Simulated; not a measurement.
**C₃H₈AlF: a spread of methods and bases**

How do the results and run time of C₃H₈AlF respond when the settings are drawn wide?

Method: the settings change from run to run; program: unnamed code, Gaussian basis.

### Step 1. The molecule

The structure was relaxed beforehand with PBE0-D4 in a triple-zeta def2 set.

SMILES `C[C](C)(F)[AlH2]`, 13 atoms, charge 0, spin multiplicity 1.

Atoms are counted from 1 here; the program's logs count them from 0.

Bond lengths: C1–C2 1.516 Å, C1–H6 1.094 Å, C1–H7 1.096 Å, C1–H8 1.093 Å, C2–C3 1.516 Å, C2–F4 1.420 Å, C2–Al5 1.999 Å, C3–H9 1.093 Å, C3–H10 1.093 Å, C3–H11 1.096 Å, Al5–H12 1.591 Å, Al5–H13 1.584 Å. Angles: C2–C1–H6 110.6°, C2–C1–H7 110.3°, C2–C1–H8 111.8°, H6–C1–H7 108.0°, H6–C1–H8 108.2°, H7–C1–H8 107.7°, C1–C2–C3 111.0°, C1–C2–F4 106.7°, C1–C2–Al5 112.2°, C3–C2–F4 106.7°, C3–C2–Al5 112.4°, F4–C2–Al5 107.5°, C2–C3–H9 110.6°, C2–C3–H10 111.8°, C2–C3–H11 110.3°, H9–C3–H10 108.2°, H9–C3–H11 108.1°, H10–C3–H11 107.7° and more.

### Step 2. wB97X/aug-pcseg-2

This run has density fitting with def2-universal-jkfit, high accuracy.

File in.yaml:

```yaml
crystal:
  periodic: [false, false, false]
  atoms:
    - {symbol: C, position_ang: [-1.409009, -0.323892, -0.152224]}
    - {symbol: C, position_ang: [0.043754, 0.042246, -0.382767]}
    - {symbol: C, position_ang: [0.959409, -1.100814, 0.007100]}
    - {symbol: F, position_ang: [0.199431, 0.230732, -1.781674]}
    - {symbol: Al, position_ang: [0.542138, 1.758385, 0.513227]}
    - {symbol: H, position_ang: [-1.604855, -0.472006, 0.913441]}
    - {symbol: H, position_ang: [-1.654070, -1.255956, -0.675119]}
    - {symbol: H, position_ang: [-2.086258, 0.451813, -0.519297]}
    - {symbol: H, position_ang: [0.900596, -1.291923, 1.082146]}
    - {symbol: H, position_ang: [2.001996, -0.889605, -0.244866]}
    - {symbol: H, position_ang: [0.667929, -2.018153, -0.517957]}
    - {symbol: H, position_ang: [0.499287, 1.801711, 2.103211]}
    - {symbol: H, position_ang: [0.960051, 3.032661, -0.330620]}
basis:
  gaussian: {orbitals: aug-pcseg-2, fitting: {mean_field: def2-universal-jkfit}}
hamiltonian: {xc: {name: wB97X}}
accuracy: high
output: {forces: true}
```

Command:

```console
$ dft run in.yaml --threads 4 --pin off --events-out ev --progress --plain --max-ram 10444MiB
```

Standard output, shortened:

```text
Functional definition: wB97X
  name "wB97X"
  cite "Chai & Head-Gordon, J. Chem. Phys. 128, 084106 (2008) doi:10.1063/1.2834918"
  cite "Becke, J. Chem. Phys. 107, 8554 (1997) doi:10.1063/1.475007"
[...]
  # The coefficients of nought are those of the uniform gas.
[...]
      + exact_x_lr(omega)
[...]
      + integral(e_c_pw_opposite_spin*poly(b97_u_opposite, 1, cos1, cos2, cos3, cos4))
574 factors; integrals over basis functions are off by at most 1.3e0 eV
574 factors; integrals over basis functions are off by at most 1.2e-2 eV
[...]
mean field -12555.95389437 eV, -461.4227948868 hartree, gradient 6.8e-8 eV, S^2 0.000000; 0 other end points of the search recorded, 0 dependent functions left out
[...]
reference -12555.95388719 eV, -461.4227946232 hartree; 24, 24 occupied and 394, 394 virtual orbitals, 574 factors
Total energy: -12555.95388719 eV, -461.4227946232 hartree
Atom 0 at    -1.409009    -0.323892    -0.152224 Å, force    -0.171571    -0.081159    -0.006667 eV/Å
Atom 1 at     0.043754     0.042246    -0.382767 Å, force     0.046861     0.195605     0.266324 eV/Å
Atom 2 at     0.959409    -1.100814     0.007100 Å, force     0.090119    -0.166210     0.011363 eV/Å
Atom 3 at     0.199431     0.230732    -1.781674 Å, force     0.018871     0.012197    -0.225084 eV/Å
Atom 4 at     0.542138     1.758385     0.513227 Å, force     0.007519     0.026405    -0.005855 eV/Å
Atom 5 at    -1.604855    -0.472006     0.913441 Å, force     0.016837     0.009163    -0.055977 eV/Å
Atom 6 at    -1.654070    -1.255956    -0.675119 Å, force     0.017387     0.071356     0.038933 eV/Å
Atom 7 at    -2.086258     0.451813    -0.519297 Å, force     0.043360    -0.045431     0.022014 eV/Å
Atom 8 at     0.900596    -1.291923     1.082146 Å, force    -0.001304     0.014634    -0.057158 eV/Å
Atom 9 at     2.001996    -0.889605    -0.244866 Å, force    -0.064298    -0.010373     0.014908 eV/Å
Atom 10 at     0.667929    -2.018153    -0.517957 Å, force     0.023431     0.069088     0.039191 eV/Å
Atom 11 at     0.499287     1.801711     2.103211 Å, force     0.000103    -0.011573    -0.095495 eV/Å
Atom 12 at     0.960051     3.032661    -0.330620 Å, force    -0.027317    -0.083699     0.053503 eV/Å
Dipole moment:    -0.065551    -0.134024     0.334005 e Å
```

Run time: 18 s. Hardware: 4 threads of AMD EPYC 9R45, shared host; peak memory 1.9 GiB.

Largest force 0.334 eV/Å, dipole 1.76 D.

### Step 3. r2SCAN50/def2-TZVPD

Set apart from the defaults: multiplicity 3, restricted open-shell orbitals, atoms shaken by 0.03 Å, finite nuclei, D3(BJ) with three-body dispersion, the search for lower states set to full.

File in.yaml:

```yaml
crystal:
  periodic: [false, false, false]
  atoms:
    - {symbol: C, position_ang: [-1.412971, -0.372006, -0.132307]}
    - {symbol: C, position_ang: [0.003779, 0.050084, -0.373805]}
    - {symbol: C, position_ang: [0.955421, -1.053140, 0.039210]}
    - {symbol: F, position_ang: [0.214425, 0.218204, -1.785644]}
    - {symbol: Al, position_ang: [0.540650, 1.800449, 0.557606]}
    - {symbol: H, position_ang: [-1.589498, -0.516711, 0.943537]}
    - {symbol: H, position_ang: [-1.661201, -1.232758, -0.626257]}
    - {symbol: H, position_ang: [-2.034388, 0.391484, -0.557873]}
    - {symbol: H, position_ang: [0.936988, -1.274061, 1.068059]}
    - {symbol: H, position_ang: [2.043677, -0.858680, -0.195355]}
    - {symbol: H, position_ang: [0.749155, -2.010372, -0.534707]}
    - {symbol: H, position_ang: [0.508285, 1.832679, 2.104959]}
    - {symbol: H, position_ang: [0.957964, 3.041852, -0.338170]}
basis:
  gaussian: {orbitals: def2-TZVPD, nuclear_model: gaussian}
magnetization: {spin_polarized: false, initial_magnetization: 2}
hamiltonian: {xc: {name: r2SCAN50}, dispersion: d3bjatm}
scf: {lower_state_search: full}
```

The command is unchanged.

Standard output, shortened:

```text
Functional definition: r2SCAN50
  name "r2SCAN50"
  cite "Bursch, Neugebauer, Ehlert & Grimme, J. Chem. Phys. 156, 134105 (2022) doi:10.1063/5.0086040"
  cite "Furness, Kaplan, Ning, Perdew & Sun, J. Phys. Chem. Lett. 11, 8208 (2020) doi:10.1021/acs.jpclett.0c02405"
  cite "Furness, Kaplan, Ning, Perdew & Sun, J. Phys. Chem. Lett. 11, 9248 (2020) doi:10.1021/acs.jpclett.0c03077"
  parent r2scan
[...]
1624 factors; their error is unknown
[...]
mean field -12547.44865135 eV, -461.1102329710 hartree, gradient 2.7e-5 eV, S^2 2.000000; 5 other end points of the search recorded, 0 dependent functions left out
reference -12547.44866670 eV, -461.1102335352 hartree; 25, 23 occupied and 241, 243 virtual orbitals, 1624 factors
Total energy: -12547.53961037 eV, -461.1135756532 hartree
```

Run time: 32 s. Hardware: 4 threads of AMD EPYC 9R45, shared host; peak memory 1.1 GiB.

### Step 4. wB97M-V/def2-SVP

Options: unrestricted orbitals, the search for lower states set to off.

File in.yaml:

```yaml
crystal:
  periodic: [false, false, false]
  atoms:
    - {symbol: C, position_ang: [-1.409009, -0.323892, -0.152224]}
    - {symbol: C, position_ang: [0.043754, 0.042246, -0.382767]}
    - {symbol: C, position_ang: [0.959409, -1.100814, 0.007100]}
    - {symbol: F, position_ang: [0.199431, 0.230732, -1.781674]}
    - {symbol: Al, position_ang: [0.542138, 1.758385, 0.513227]}
    - {symbol: H, position_ang: [-1.604855, -0.472006, 0.913441]}
    - {symbol: H, position_ang: [-1.654070, -1.255956, -0.675119]}
    - {symbol: H, position_ang: [-2.086258, 0.451813, -0.519297]}
    - {symbol: H, position_ang: [0.900596, -1.291923, 1.082146]}
    - {symbol: H, position_ang: [2.001996, -0.889605, -0.244866]}
    - {symbol: H, position_ang: [0.667929, -2.018153, -0.517957]}
    - {symbol: H, position_ang: [0.499287, 1.801711, 2.103211]}
    - {symbol: H, position_ang: [0.960051, 3.032661, -0.330620]}
basis:
  gaussian: {orbitals: def2-SVP}
magnetization: {spin_polarized: true, initial_magnetization: 0}
hamiltonian: {xc: {name: wB97M-V}}
scf: {lower_state_search: off}
```

Launched as before.

Standard output, shortened:

```text
Functional definition: wB97M-V
  name "wB97M-V"
  cite "Mardirossian & Head-Gordon, J. Chem. Phys. 144, 214110 (2016) doi:10.1063/1.4952647"
  cite "Becke, J. Chem. Phys. 107, 8554 (1997) doi:10.1063/1.475007"
  cite "Vydrov & Van Voorhis, J. Chem. Phys. 133, 244103 (2010) doi:10.1063/1.3521275"
  # Of w^i u^j: cxij and so on, Table III.
[...]
  gx(w, u) = 1 - cx + cx01*u + cx10*w
  gss(w, u) = css00 + css04*u^4 + css10*w + css20*w^2 + css43*w^4*u^3
  gos(w, u) = cos00 + cos10*w + (cos20 + cos21*u)*w^2 + (cos60 + cos61*u)*w^6
[...]
      + integral(e_c_pw_mod_opposite_spin*gos(b97_w_opposite, b97_u_opposite)) + vv10(b, c)
[...]
1138 factors; integrals over basis functions are off by at most 1.5e-3 eV
337 factors; integrals over basis functions are off by at most 9.5e-6 eV
[...]
mean field -12544.75483588 eV, -461.0112370784 hartree, gradient 8.3e-6 eV, S^2 0.000000; 0 other end points of the search recorded, 0 dependent functions left out
reference -12544.75488604 eV, -461.0112389216 hartree; 24, 24 occupied and 90, 90 virtual orbitals, 1138 factors
Total energy: -12544.75488604 eV, -461.0112389216 hartree
Checks for a lower state left out: stability, starts, cluster_reference, orbital_swaps, neighbouring_geometries, increment
```

It took 1.6 s on 4 threads of AMD EPYC 9R45, shared host; peak memory 0.57 GiB.

⟨S²⟩ 0.000.

### Step 5. SVWN5/pcseg-2

Set apart from the defaults: charge -1, multiplicity 2, a grid of angular degree 47.

Edit in.yaml of step 4 so:

```diff
@@ -17,5 +17,6 @@
 basis:
-  gaussian: {orbitals: def2-SVP}
-magnetization: {spin_polarized: true, initial_magnetization: 0}
-hamiltonian: {xc: {name: wB97M-V}}
-scf: {lower_state_search: off}
+  gaussian: {orbitals: pcseg-2, final_grid: {core_spheres: 20, valence_spheres: 16, degree: 47}}
+total_charge: -1
+magnetization: {spin_polarized: true, initial_magnetization: 1}
+hamiltonian: {xc: {name: SVWN5}}
+output: {forces: true}
```

Launched as before.

Standard output, shortened:

```text
Functional definition: SVWN5
  name "SVWN5"
  cite "Dirac, Proc. Camb. Phil. Soc. 26, 376 (1930) doi:10.1017/S0305004100016108"
  cite "Slater, Phys. Rev. 81, 385 (1951) doi:10.1103/PhysRev.81.385"
  cite "Vosko, Wilk & Nusair, Can. J. Phys. 58, 1200 (1980) doi:10.1139/p80-159"
[...]
1311 factors; their error is unknown
[...]
mean field -12481.12487398 eV, -458.6728791085 hartree, gradient 3.3e-5 eV, S^2 0.751887; 1 other end points of the search recorded, 0 dependent functions left out
[...]
reference -12481.12492698 eV, -458.6728810562 hartree; 25, 24 occupied and 241, 242 virtual orbitals, 1311 factors
Total energy: -12481.12492698 eV, -458.6728810562 hartree
Atom 0 at    -1.409009    -0.323892    -0.152224 Å, force     0.595329     0.036741    -0.225304 eV/Å
Atom 1 at     0.043754     0.042246    -0.382767 Å, force    -0.076773    -0.138967     0.374205 eV/Å
[...]
Atom 3 at     0.199431     0.230732    -1.781674 Å, force    -0.054658    -0.191873    -0.181547 eV/Å
Atom 4 at     0.542138     1.758385     0.513227 Å, force     0.100313     0.276563     0.159716 eV/Å
Atom 5 at    -1.604855    -0.472006     0.913441 Å, force    -0.010629     0.048813     0.287725 eV/Å
Atom 6 at    -1.654070    -1.255956    -0.675119 Å, force    -0.110145    -0.536370    -0.251083 eV/Å
Atom 7 at    -2.086258     0.451813    -0.519297 Å, force    -0.069886     0.266859    -0.019079 eV/Å
Atom 8 at     0.900596    -1.291923     1.082146 Å, force    -0.001192     0.039715     0.295005 eV/Å
Atom 9 at     2.001996    -0.889605    -0.244866 Å, force     0.214314     0.173752    -0.004735 eV/Å
Atom 10 at     0.667929    -2.018153    -0.517957 Å, force    -0.198385    -0.497412    -0.248143 eV/Å
Atom 11 at     0.499287     1.801711     2.103211 Å, force    -0.035763    -0.069757     0.329096 eV/Å
Atom 12 at     0.960051     3.032661    -0.330620 Å, force     0.066811     0.210187    -0.227228 eV/Å
Dipole moment:    -0.394083    -1.274125    -0.352691 e Å
```

It took 1.8 s on 4 threads of AMD EPYC 9R45, shared host; peak memory 0.57 GiB.

Largest force 0.638 eV/Å, ⟨S²⟩ 0.752.

### Step 6. PBEsol/6-31++G**

Options: a point charge of -1.00 e beside it, D3(BJ) dispersion, relativity set to scalar.

Edit in.yaml of step 5 so:

```diff
@@ -17,6 +17,3 @@
 basis:
-  gaussian: {orbitals: pcseg-2, final_grid: {core_spheres: 20, valence_spheres: 16, degree: 47}}
-total_charge: -1
-magnetization: {spin_polarized: true, initial_magnetization: 1}
-hamiltonian: {xc: {name: SVWN5}}
-output: {forces: true}
+  gaussian: {orbitals: "6-31++G**", point_charges: [{charge: -1.00, position_ang: [6.342, -0.594, 0.752]}]}
+hamiltonian: {xc: {name: PBEsol}, dispersion: d3bj, pseudopotentials: {relativity: scalar}}
```

The command is unchanged.

Standard output:

```text
Functional definition: PBEsol
  name "PBEsol"
  cite "Perdew et al., Phys. Rev. Lett. 100, 136406 (2008) doi:10.1103/PhysRevLett.100.136406"
  cite "Perdew, Burke & Ernzerhof, Phys. Rev. Lett. 77, 3865 (1996) doi:10.1103/PhysRevLett.77.3865"
  parent pbesol
  exchange = pbesol_x
  correlation = pbesol_c
1461 factors; their error is unknown
mean field evaluation 1: about -12505.6591 eV, gradient 8.1e1 eV
mean field evaluation 2: about -12425.6128 eV, gradient 1.7e2 eV
mean field evaluation 4: about -12521.7865 eV, gradient 1.5e1 eV
mean field evaluation 8: about -12522.2781 eV, gradient 1.2e-1 eV
mean field evaluation 16: about -12522.1752 eV, gradient 3.5e-4 eV
mean field -12522.17516071 eV, -460.1814493208 hartree, gradient 6.4e-5 eV, S^2 0.000000; 0 other end points of the search recorded, 0 dependent functions left out
reference -12522.17524791 eV, -460.1814525256 hartree; 24, 24 occupied and 123, 123 virtual orbitals, 1461 factors
Total energy: -12522.27565993 eV, -460.1851425991 hartree
Relativity: scalar
```

Run time: 0.7 s. Hardware: 4 threads of AMD EPYC 9R45, shared host; peak memory 0.57 GiB.

### Step 7. r2SCANh/STO-3G

Set apart from the defaults: a grid of angular degree 47, a point charge of 2.00 e beside it, the search for lower states set to light.

Edit in.yaml of step 6 so:

```diff
@@ -17,3 +17,5 @@
 basis:
-  gaussian: {orbitals: "6-31++G**", point_charges: [{charge: -1.00, position_ang: [6.342, -0.594, 0.752]}]}
-hamiltonian: {xc: {name: PBEsol}, dispersion: d3bj, pseudopotentials: {relativity: scalar}}
+  gaussian: {orbitals: STO-3G, final_grid: {core_spheres: 20, valence_spheres: 16, degree: 47}, point_charges: [{charge: 2.00, position_ang: [5.258, -0.396, 0.060]}]}
+hamiltonian: {xc: {name: r2SCANh}}
+scf: {lower_state_search: light}
+output: {forces: true}
```

Launched as before.

Standard output, shortened:

```text
Functional definition: r2SCANh
  name "r2SCANh"
  cite "Bursch, Neugebauer, Ehlert & Grimme, J. Chem. Phys. 156, 134105 (2022) doi:10.1063/5.0086040"
  cite "Furness, Kaplan, Ning, Perdew & Sun, J. Phys. Chem. Lett. 11, 8208 (2020) doi:10.1021/acs.jpclett.0c02405"
  cite "Furness, Kaplan, Ning, Perdew & Sun, J. Phys. Chem. Lett. 11, 9248 (2020) doi:10.1021/acs.jpclett.0c03077"
  parent r2scan
[...]
492 factors; integrals over basis functions are off by at most 5.5e-5 eV
[...]
mean field -12394.04006525 eV, -455.4725714160 hartree, gradient 8.9e-5 eV, S^2 0.000000; 0 other end points of the search recorded, 0 dependent functions left out
[...]
reference -12394.04007183 eV, -455.4725716575 hartree; 24, 24 occupied and 13, 13 virtual orbitals, 492 factors
Total energy: -12394.04007183 eV, -455.4725716575 hartree
[...]
Atom 3 at     0.199431     0.230732    -1.781674 Å, force     0.215029    -0.050630    -0.699408 eV/Å
Atom 4 at     0.542138     1.758385     0.513227 Å, force    -0.773888     1.108142     0.962752 eV/Å
Atom 5 at    -1.604855    -0.472006     0.913441 Å, force    -0.149675    -0.060650     0.167124 eV/Å
Atom 6 at    -1.654070    -1.255956    -0.675119 Å, force    -0.084800    -0.073379    -0.031160 eV/Å
Atom 7 at    -2.086258     0.451813    -0.519297 Å, force    -0.038208     0.149969    -0.073296 eV/Å
Atom 8 at     0.900596    -1.291923     1.082146 Å, force     0.023933    -0.150260     0.212183 eV/Å
Atom 9 at     2.001996    -0.889605    -0.244866 Å, force     0.410485     0.092101    -0.105193 eV/Å
Atom 10 at     0.667929    -2.018153    -0.517957 Å, force     0.090505    -0.186413    -0.013664 eV/Å
Atom 11 at     0.499287     1.801711     2.103211 Å, force     0.299528    -0.125041    -1.772206 eV/Å
Atom 12 at     0.960051     3.032661    -0.330620 Å, force    -0.196826    -1.523649     0.826157 eV/Å
Dipole moment:    -0.270275     0.074910     0.226187 e Å
```

It took 0.55 s on 4 threads of AMD EPYC 9R45, shared host; peak memory 0.57 GiB.

Largest force 3.017 eV/Å, dipole 1.73 D.

### Step 8. PBE/def2-TZVPD

Options: multiplicity 3, a grid of angular degree 47, high accuracy.

Edit in.yaml of step 7 so:

```diff
@@ -17,5 +17,5 @@
 basis:
-  gaussian: {orbitals: STO-3G, final_grid: {core_spheres: 20, valence_spheres: 16, degree: 47}, point_charges: [{charge: 2.00, position_ang: [5.258, -0.396, 0.060]}]}
-hamiltonian: {xc: {name: r2SCANh}}
-scf: {lower_state_search: light}
-output: {forces: true}
+  gaussian: {orbitals: def2-TZVPD, final_grid: {core_spheres: 20, valence_spheres: 16, degree: 47}}
+magnetization: {spin_polarized: true, initial_magnetization: 2}
+hamiltonian: {xc: {name: PBE}}
+accuracy: high
```

Same command.

Standard output:

```text
Functional definition: PBE
  name "PBE"
  cite "Perdew, Burke & Ernzerhof, Phys. Rev. Lett. 77, 3865 (1996) doi:10.1103/PhysRevLett.77.3865"
  parent pbe
  parameter kappa = 0.804
  parameter beta = 0.06672455060314922
  exchange = pbe_x(kappa = kappa, mu = beta*pi^2/3)
  correlation = pbe_c(beta = beta)
4491 factors; integrals over basis functions are off by at most 4.0e-9 eV
mean field evaluation 1: about -12526.2222 eV, gradient 5.7e1 eV
mean field evaluation 2: about -12410.3182 eV, gradient 1.3e2 eV
mean field evaluation 4: about -12539.8079 eV, gradient 2.1e1 eV
mean field evaluation 8: about -12542.0623 eV, gradient 6.0e0 eV
mean field evaluation 16: about -12542.5219 eV, gradient 1.0e-2 eV
mean field evaluation 32: about -12542.5219 eV, gradient 1.1e-7 eV
mean field evaluation 64: about -12540.6495 eV, gradient 1.4e0 eV
mean field -12542.52185285 eV, -460.9291764656 hartree, gradient 2.6e-8 eV, S^2 2.003921; 6 other end points of the search recorded, 0 dependent functions left out
reference -12542.52185905 eV, -460.9291766936 hartree; 25, 23 occupied and 241, 243 virtual orbitals, 4491 factors
Total energy: -12542.52185905 eV, -460.9291766936 hartree
```

Wall time 11 s (4 threads of AMD EPYC 9R45, shared host); peak memory 2.3 GiB.

⟨S²⟩ 2.004.

### Step 9. B2PLYP/def2-TZVP

Edit in.yaml of step 8 so:

```diff
@@ -17,5 +17,4 @@
 basis:
-  gaussian: {orbitals: def2-TZVPD, final_grid: {core_spheres: 20, valence_spheres: 16, degree: 47}}
-magnetization: {spin_polarized: true, initial_magnetization: 2}
-hamiltonian: {xc: {name: PBE}}
-accuracy: high
+  gaussian: {orbitals: def2-TZVP}
+hamiltonian: {xc: {name: B2PLYP}}
+output: {forces: true}
```

Launched as before.

Standard output, shortened:

```text
Functional definition: B2PLYP
  name "B2PLYP"
  cite "Grimme, J. Chem. Phys. 124, 034108 (2006) doi:10.1063/1.2148954"
  cite "Becke, Phys. Rev. A 38, 3098 (1988) doi:10.1103/PhysRevA.38.3098"
  cite "Lee, Yang & Parr, Phys. Rev. B 37, 785 (1988) doi:10.1103/PhysRevB.37.785"
[...]
1432 factors; integrals over basis functions are off by at most 1.2e-3 eV
[...]
mean field -12541.91024391 eV, -460.9067002517 hartree, gradient 3.8e-6 eV, S^2 0.000000; 0 other end points of the search recorded, 0 dependent functions left out
9 core orbitals not correlated: weight in the atoms' cores, before any rotation towards them, 1.000 or more for the frozen orbitals, at most 0.000 for the correlated occupied ones
reference -12541.91043968 eV, -460.9067074461 hartree; 15, 15 occupied and 185, 185 virtual orbitals, 1432 factors
second order -27.35529823 eV of doubles, -0.00000000 eV of singles
[...]
Atom 3 at     0.199431     0.230732    -1.781674 Å, force     0.036394     0.035218    -0.371341 eV/Å
Atom 4 at     0.542138     1.758385     0.513227 Å, force     0.046173     0.158046     0.062777 eV/Å
Atom 5 at    -1.604855    -0.472006     0.913441 Å, force     0.003925     0.005522    -0.053316 eV/Å
Atom 6 at    -1.654070    -1.255956    -0.675119 Å, force     0.002751     0.052489     0.025933 eV/Å
Atom 7 at    -2.086258     0.451813    -0.519297 Å, force     0.032056    -0.042152     0.017320 eV/Å
Atom 8 at     0.900596    -1.291923     1.082146 Å, force     0.006344     0.004185    -0.053466 eV/Å
Atom 9 at     2.001996    -0.889605    -0.244866 Å, force    -0.052520    -0.014417     0.011470 eV/Å
Atom 10 at     0.667929    -2.018153    -0.517957 Å, force     0.025639     0.045047     0.027541 eV/Å
Atom 11 at     0.499287     1.801711     2.103211 Å, force     0.004897     0.001398    -0.116523 eV/Å
Atom 12 at     0.960051     3.032661    -0.330620 Å, force    -0.030430    -0.093147     0.064869 eV/Å
Dipole moment:    -0.062913    -0.129437     0.318752 e Å
```

Run time: 4.1 s. Hardware: 4 threads of AMD EPYC 9R45, shared host; peak memory 0.71 GiB.

Largest force 0.375 eV/Å, dipole 1.68 D.

### Step 10. All runs side by side

```
              level  charge  multiplicity               geometry  functions  energy (eV)    time
  wB97X/aug-pcseg-2       0             1                relaxed        418   -12555.954    18 s
r2SCAN50/def2-TZVPD       0             3                 shaken        266   -12547.540    32 s
   wB97M-V/def2-SVP       0             1                relaxed        114   -12544.755   1.6 s
      SVWN5/pcseg-2      -1             2                relaxed        266   -12481.125   1.8 s
   PBEsol/6-31++G**       0             1  relaxed, point charge        147   -12522.276   0.7 s
     r2SCANh/STO-3G       0             1  relaxed, point charge         37   -12394.040  0.55 s
     PBE/def2-TZVPD       0             3                relaxed        266   -12542.522    11 s
   B2PLYP/def2-TZVP       0             1                relaxed        209   -12549.296   4.1 s
```

### Step 11. Summary of results

| quantity | value |
| --- | --- |
| runs | 8 |
| quickest | r2SCANh/STO-3G, 0.55 s |
| slowest | r2SCAN50/def2-TZVPD, 32 s |
| spread of total energies, same state and geometry | 11.2 eV |
| dipole, same state and geometry | 1.68 to 1.76 D |

In words: Run time spans a factor of 57, from r2SCANh/STO-3G to r2SCAN50/def2-TZVPD. The jobs differ in tasks and options as well as level. At the PBE0-D4/def2-TZVP geometry and in the same state, the sound runs without point charges leave forces up to 0.37 eV/Å (B2PLYP/def2-TZVP).
